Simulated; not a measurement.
## ZrMoC2: convergence with k mesh

ZrMoC2:

```
Mo Zr C
1.0
     1.60072    0.92418    5.25235
    -1.60072    0.92418    5.25235
     0.00000   -1.84835    5.25235
Mo Zr C
1 1 2
Direct
  0.00000 0.00000 0.00000
  0.50000 0.50000 0.50000
  0.74436 0.74436 0.74436
  0.25564 0.25564 0.25564
```

The cell comes from a database or a generator and needn't be the stable form of this composition.

| Property | Result |
| --- | --- |
| Program | unnamed code |
| Task | convergence study |
| Functional | r2SCAN |
| Potentials or basis | built-in PAW |
| Cutoff | 500 eV (not typed: the program's choice for these potentials) |
| k mesh | 3 × 3 × 3 |
| Occupations | fermi-dirac, width 0.1 eV |
| Spin | no spin polarisation |

These are the settings of the first run; the series varies k mesh, with any setting tied to it.

Hardware: 2 threads of Arm Neoverse V2 (shared host).

The values tried are 3 × 3 × 3, 4 × 4 × 4, 5 × 5 × 5, 6 × 6 × 6, 7 × 7 × 7, 9 × 9 × 9, 11 × 11 × 11, 13 × 13 × 13, 16 × 16 × 16, loosest first. From which on does the pressure stay within 0.1 GPa of the tightest run that finished?

From 7 × 7 × 7 on.

```csv
k mesh,"energy less the tightest run, at zero smearing (meV/atom)",pressure (GPa),largest force (eV/Å),SCF cycles,CPU time (s),peak memory (GiB)
3 × 3 × 3,15.86,-3.31,0.130,8,3,0.4
4 × 4 × 4,27.36,-2.88,0.102,8,4,0.42
5 × 5 × 5,4.95,-3.37,0.155,8,4.3,0.43
6 × 6 × 6,-4.61,-3.63,0.211,7,6.3,0.46
7 × 7 × 7,-0.76,-3.50,0.135,8,8.1,0.48
9 × 9 × 9,0.55,-3.44,0.176,8,14,0.52
11 × 11 × 11,-0.79,-3.48,0.166,8,22,0.56
13 × 13 × 13,0.01,-3.46,0.166,8,34,0.65
16 × 16 × 16,0.00,-3.46,0.168,8,60,0.81
```

Against the tightest run, the energy stays within 1 meV/atom from 7 × 7 × 7 on; the largest force stays within 0.005 eV/Å from 11 × 11 × 11 on. Meshes of other sizes hit other points, so gaps and Fermi surfaces needn't settle smoothly. The tightest run that finished is the yardstick and may itself not be fully converged.

Caveat, for the tightest run too: the PAW data sets come from PBE, with cores solved anew for the run's functional, which leaves a small shift of forces and pressure.
